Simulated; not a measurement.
# Li2Si: single point from a Python script

What energy and properties does Li2Si have at the given structure? Aim: a single point, for Li2Si, run from a script.

All numbers are computed with an electronic-structure code through its Python package. Level of theory: DFT r2SCAN, plane waves, PAW.

**1. The system**

The structure is triclinic, space group P1 (No. 1). The conventional cell has a = 4.255 Å, b = 4.330 Å, c = 6.572 Å, α = 91.46°, β = 107.59°, γ = 118.61°. Li (site symmetry 1) has 7 Li at 2.52 to 3.22 Å and 6 Si at 2.53 to 3.09 Å as nearest neighbours. Around Li (site symmetry 1) lie 7 Li at 2.52 to 3.20 Å and 6 Si at 2.52 to 3.02 Å. Around Li (site symmetry 1) lie 4 Si at 2.67 to 2.81 Å and 6 Li at 2.75 to 3.06 Å. Li (site symmetry 1) is surrounded by 4 Si at 2.72 to 2.76 Å and 7 Li at 2.79 to 3.20 Å. Around Si (site symmetry 1) lie 1 Si at 2.28 Å and 10 Li at 2.53 to 3.02 Å. Si (site symmetry 1) has 1 Si at 2.28 Å and 7 Li at 2.52 to 2.76 Å as nearest neighbours.

No structure file is read: the coordinates are typed or built in the script.

**2. The code**

File scf.py:

```python
"""SCF run for Li2Si, atoms off their sites."""

from pathlib import Path
import warnings

import dft as az
import numpy as np

warnings.simplefilter("ignore", az.DeckWarning)

li2si = (
    az.Lattice.of((2.0573, 1.2853, 6.1079), (-2.1971, 1.2544, 6.1637), (-0.0966, -2.5318, 6.1342))
    .atom("Li", (0.3366, 0.3579, 0.3856))
    .atom("Li", (0.6556, 0.6404, 0.6299))
    .atom("Li", (0.8092, 0.7814, 0.783))
    .atom("Li", (0.1959, 0.2132, 0.2162))
    .atom("Si", (0.0583, 0.0529, 0.0683))
    .atom("Si", (0.9299, 0.9505, 0.9279))
)

# settings of the run
job = (
    li2si.calculation()
    .functional("r2scan")
    .accuracy("medium")
    .kpoints(mesh=(4, 4, 4))
    .occupations("fermi_dirac", width=0.05)
    .mixing("anderson")
    .scf(tolerance=1e-07, max_iterations=100, extra_bands=8)
    .xc_energy_on_converged_density(["rpbe", "revpbe", "blyp"])
    .potential_components()
    .forces()
    .electric_field_gradient()
)
history = []
outcome = job.session().plan().execute(on_event=lambda event: history.append(event["data"]["dr2_ev"]) if event["event"] == "scf_iter" else None)
r = outcome.report
print("density residual by iteration (eV):", " ".join(f"{value:.1e}" for value in history[:40]))

for key in ("converged", "n_iterations", "n_electrons", "n_kpoints", "n_pw", "n_symmetry_ops", "free_energy_ev", "fermi_energy_ev"):
    print(f"{key:18s} {r[key]}")

print("other functionals on this density (not self-consistent, eV)")
for entry in r.get("xc_energy_on_converged_density", []):
    print(entry["functional"], {k: round(v, 3) for k, v in entry.items() if isinstance(v, float)})

folder = Path(outcome.write_results("parts"))
text = (folder / "v_comp_z.tsv").read_text().splitlines()
rows = np.array([line.split() for line in text if not line.startswith("#")], dtype=float)
print(text[0])
print(np.array2string(rows[:: max(len(rows) // 12, 1)], precision=3, suppress_small=True))

# forces, one row an atom
print("forces (eV/A)")
for site, force in zip(outcome.lattice.sites, r["forces_ev_ang"]):
    print(f"  {site.symbol:2s} {force[0]:9.4f} {force[1]:9.4f} {force[2]:9.4f}")

for row in r["efg"]:
    print({k: round(v, 4) if isinstance(v, float) else v for k, v in row.items() if not isinstance(v, (list, dict))})

atom = int(np.linalg.norm(r["forces_ev_ang"], axis=1).argmax())
print("force on atom", atom, "by term (eV/A)")
for term, rows in r["force_terms_ev_ang"].items():
    if np.abs(rows[atom]).max() > 1e-6:
        print(f"  {term:26s}", np.round(rows[atom], 4))
print("net force on the cell:", np.round(np.sum(r["forces_ev_ang"], axis=0), 6) + 0.0)
```

**3. The run**

Started as:

```bash
$ python scf.py
```

Standard output:

```text
density residual by iteration (eV): 6.3e-03 5.2e-03 2.5e-03 5.6e-05 1.3e-05 6.5e-07 1.1e-07 2.3e-08
converged          True
n_iterations       8
n_electrons        20.0
n_kpoints          36
n_pw               2507
n_symmetry_ops     1
free_energy_ev     -2099.9093338182856
fermi_energy_ev    3.5639366424239234
other functionals on this density (not self-consistent, eV)
rpbe {'e_xc_with_core_ev': -1350.528}
revpbe {'e_xc_with_core_ev': -1348.073}
blyp {'e_xc_with_core_ev': -1350.038}
# z_ang	v_loc[eV]	v_h[eV]	v_xc[eV]
[[ 0.    -3.37   0.555 -9.946]
 [ 0.415 -2.956  0.581 -9.771]
 [ 0.83  -2.074  0.798 -9.623]
 [ 1.244 -0.892  0.932 -9.227]
 [ 1.659  0.787  0.547 -8.632]
 [ 2.074  2.512 -0.231 -8.109]
 [ 2.489  3.996 -1.064 -7.489]
 [ 2.904  5.338 -1.906 -7.032]
 [ 3.318  5.875 -2.317 -6.769]
 [ 3.733  5.227 -1.808 -7.037]
 [ 4.148  3.571 -0.731 -7.532]
 [ 4.563  1.762  0.308 -8.223]
 [ 4.978 -0.039  1.1   -8.746]
 [ 5.392 -1.559  1.381 -9.295]
 [ 5.807 -2.541  1.112 -9.666]
 [ 6.222 -3.21   0.743 -9.793]]
forces (eV/A)
  Li    0.2388    0.2764   -0.1199
  Li   -0.2843   -0.1279    0.0329
  Li   -0.1162   -0.0617    0.1637
  Li    0.0499    0.0521   -0.2370
  Si   -0.0979    0.0232   -0.0259
  Si    0.2098   -0.1620    0.1864
{'site': 1, 'element': 'Li', 'v_zz_1e21_v_m2': -0.0509, 'eta': 0.4842, 'by_run_symmetry': 'allowed', 'electrostatic_potential_v': -165.4712}
{'site': 2, 'element': 'Li', 'v_zz_1e21_v_m2': -0.0422, 'eta': 0.447, 'by_run_symmetry': 'allowed', 'electrostatic_potential_v': -165.4722}
{'site': 3, 'element': 'Li', 'v_zz_1e21_v_m2': -0.0268, 'eta': 0.5946, 'by_run_symmetry': 'allowed', 'electrostatic_potential_v': -165.2403}
{'site': 4, 'element': 'Li', 'v_zz_1e21_v_m2': -0.0154, 'eta': 0.6924, 'by_run_symmetry': 'allowed', 'electrostatic_potential_v': -165.2215}
{'site': 5, 'element': 'Si', 'v_zz_1e21_v_m2': -2.1178, 'eta': 0.7005, 'by_run_symmetry': 'allowed', 'electrostatic_potential_v': -1354.8676}
{'site': 6, 'element': 'Si', 'v_zz_1e21_v_m2': -2.4954, 'eta': 0.3984, 'by_run_symmetry': 'allowed', 'electrostatic_potential_v': -1354.8471}
force on atom 0 by term (eV/A)
  ewald                      [ 3.2228  3.5384 14.0543]
  local_pseudopotential      [ -3.2799  -3.421  -13.4207]
  nonlocal_pseudopotential   [ 0.2984  0.2387 -0.4877]
  augmentation               [-0.0025 -0.0796 -0.2659]
  augmentation_tail          [-0. -0.  0.]
  scf_correction             [ 0.  0. -0.]
net force on the cell: [1.0e-05 1.1e-05 1.6e-04]
```

It took 25 s on 1 thread of Arm Neoverse V2, shared host; peak memory 0.59 GiB.

Lines on the test bed's own set-up are left out of the output.

**4. Size and end state of the run**

From the engine's report, whether the script printed it or not:

| item | value |
| --- | --- |
| SCF cycles in all | 8 |
| k-points solved | 36 |
| plane waves | 2507 |
| bands | 18 |
| valence electrons | 20 |
| free energy (eV) | -2099.90933 |
| Fermi level (eV) | 3.564 |
| lowest empty less highest filled level on the mesh, by band count (eV) | -2.566 |

**5. The same input on the command line**

The engine's input of that run, saved to a file, gives the whole log.

File input.yaml:

```yaml
crystal:
  lattice:
    - [2.0573, 1.2853, 6.1079]
    - [-2.1971, 1.2544, 6.1637]
    - [-0.0966, -2.5318, 6.1342]
  atoms:
    - { symbol: Li, position: [0.3366, 0.3579, 0.3856] }
    - { symbol: Li, position: [0.6556, 0.6404, 0.6299] }
    - { symbol: Li, position: [0.8092, 0.7814, 0.783] }
    - { symbol: Li, position: [0.1959, 0.2132, 0.2162] }
    - { symbol: Si, position: [0.0583, 0.0529, 0.0683] }
    - { symbol: Si, position: [0.9299, 0.9505, 0.9279] }
accuracy: medium
kpoints:
  mp_grid: { grid: [4, 4, 4] }
hamiltonian:
  xc: r2scan
scf:
  max_iter: 100
  n_extra_bands: 8
  convergence: { dr2_threshold: 1.0e-07 }
  mixing: { algorithm: anderson }
  occupations: { method: fermi_dirac, width: 0.05 }
output:
  write_potential_components: true
  efg: {}
  xc_energy_on_converged_density: [rpbe, revpbe, blyp]
  forces: true
```

Started as:

```bash
$ dft run input.yaml --threads 1 --pin off --max-ram 3072MiB --backend cpu --events-out ev --progress --plain --runs-dir out
```

Standard output, shortened:

```text
Warning: RAYON_NUM_THREADS=1 ignored (pool sized by the plan → 1); use --threads N
[...]
scf.n_extra_bands = 8 over 10 filled bands (N_el = 20.0): the run solves 18 bands
[...]
Pseudopotentials: kind: paw
Pseudopotential: Li, paw, valence charge 3, recommended cutoff 500 eV (meta_gga), Li.paw
Pseudopotential: Si, paw, valence charge 4, recommended cutoff 500 eV (meta_gga), Si.paw
Functional definition: r2SCAN
[...]
Crystal: 6 atoms, lattice volume = 99.208 Å³
Basis set: ecut = 500 eV, 2507 PW (Γ), FFT grids on a1−a2, a1, −a2+a3, exchange–correlation on 128×192×128 points (64 copies of the dense FFT grid, shifted against one another)
Bands: 18, of which v1, the nominal top of the filled ones, is band 10 counted from 1 (9 counted from 0)
Symmetry: 1 space group operations
Space group: P1 (ITA 1), of the structure as read, at distance tolerance 4.6e-5 Å
k-points: 36 of 64 (time reversal used)
[...]
  atom   2  Li V_zz =    -0.042224   η = 0.4470   by run symmetry: allowed
            electrostatic potential = -165.472248 V   contact ρ = none
[...]
            electrostatic potential = -165.240333 V   contact ρ = none
[...]
            electrostatic potential = -165.221498 V   contact ρ = none
[...]
            electrostatic potential = -1354.867566 V   contact ρ = none
[...]
            electrostatic potential = -1354.847110 V   contact ρ = none
--- E_xc of listed functionals on the converged density (eV per cell; not total energies) ---
  on the closing iteration's output density plus the core of the run's pseudopotentials (for a meta-GGA, its output tau too, plus the cores' where a run under it adds that), as the run's own E_xc is; on PAW an entry holds the one-centre parts besides; self-consistent for r2scan alone
[...]
--- Band table (eV; the first three rows and the last of 36) ---
  k-point 0: bands = ["-44.0748", "-44.0509", "-43.8696", "-43.8241", "-6.2019", "-2.6093", "0.1104", "2.7039", "3.0700", "5.1133", "5.4940", "6.4410", "6.6315", "6.8976", "7.7309", "9.1320", "9.5625", "9.7134"]
[...]
```

Run time: 24 s. Hardware: 1 thread of Arm Neoverse V2, shared host; peak memory 0.58 GiB.

Script and command line differ by 0.000 meV in the energy.

**6. Outcome**

```
       quantity                              value
    free energy  -2099.9093 eV (-349.9849 eV/atom)
gap on the mesh                               none
  largest force                         0.384 eV/Å
```

In words: Filled and empty levels meet on the mesh: no gap at this level. Forces reach 0.38 eV/Å, so the atoms aren't at rest. The mesh is modest for a metal, so energies can be off by several to tens of meV an atom and pressures by half a GPa or more; differences at equal mesh fare better. An absolute Fermi energy rests on an arbitrary zero of the periodic potential and has no direct meaning. The cell is a database structure, distorted on purpose. The atoms and cell were moved off the listed structure at random before the run. Whether this is the phase that is stable at ambient conditions was not tested.
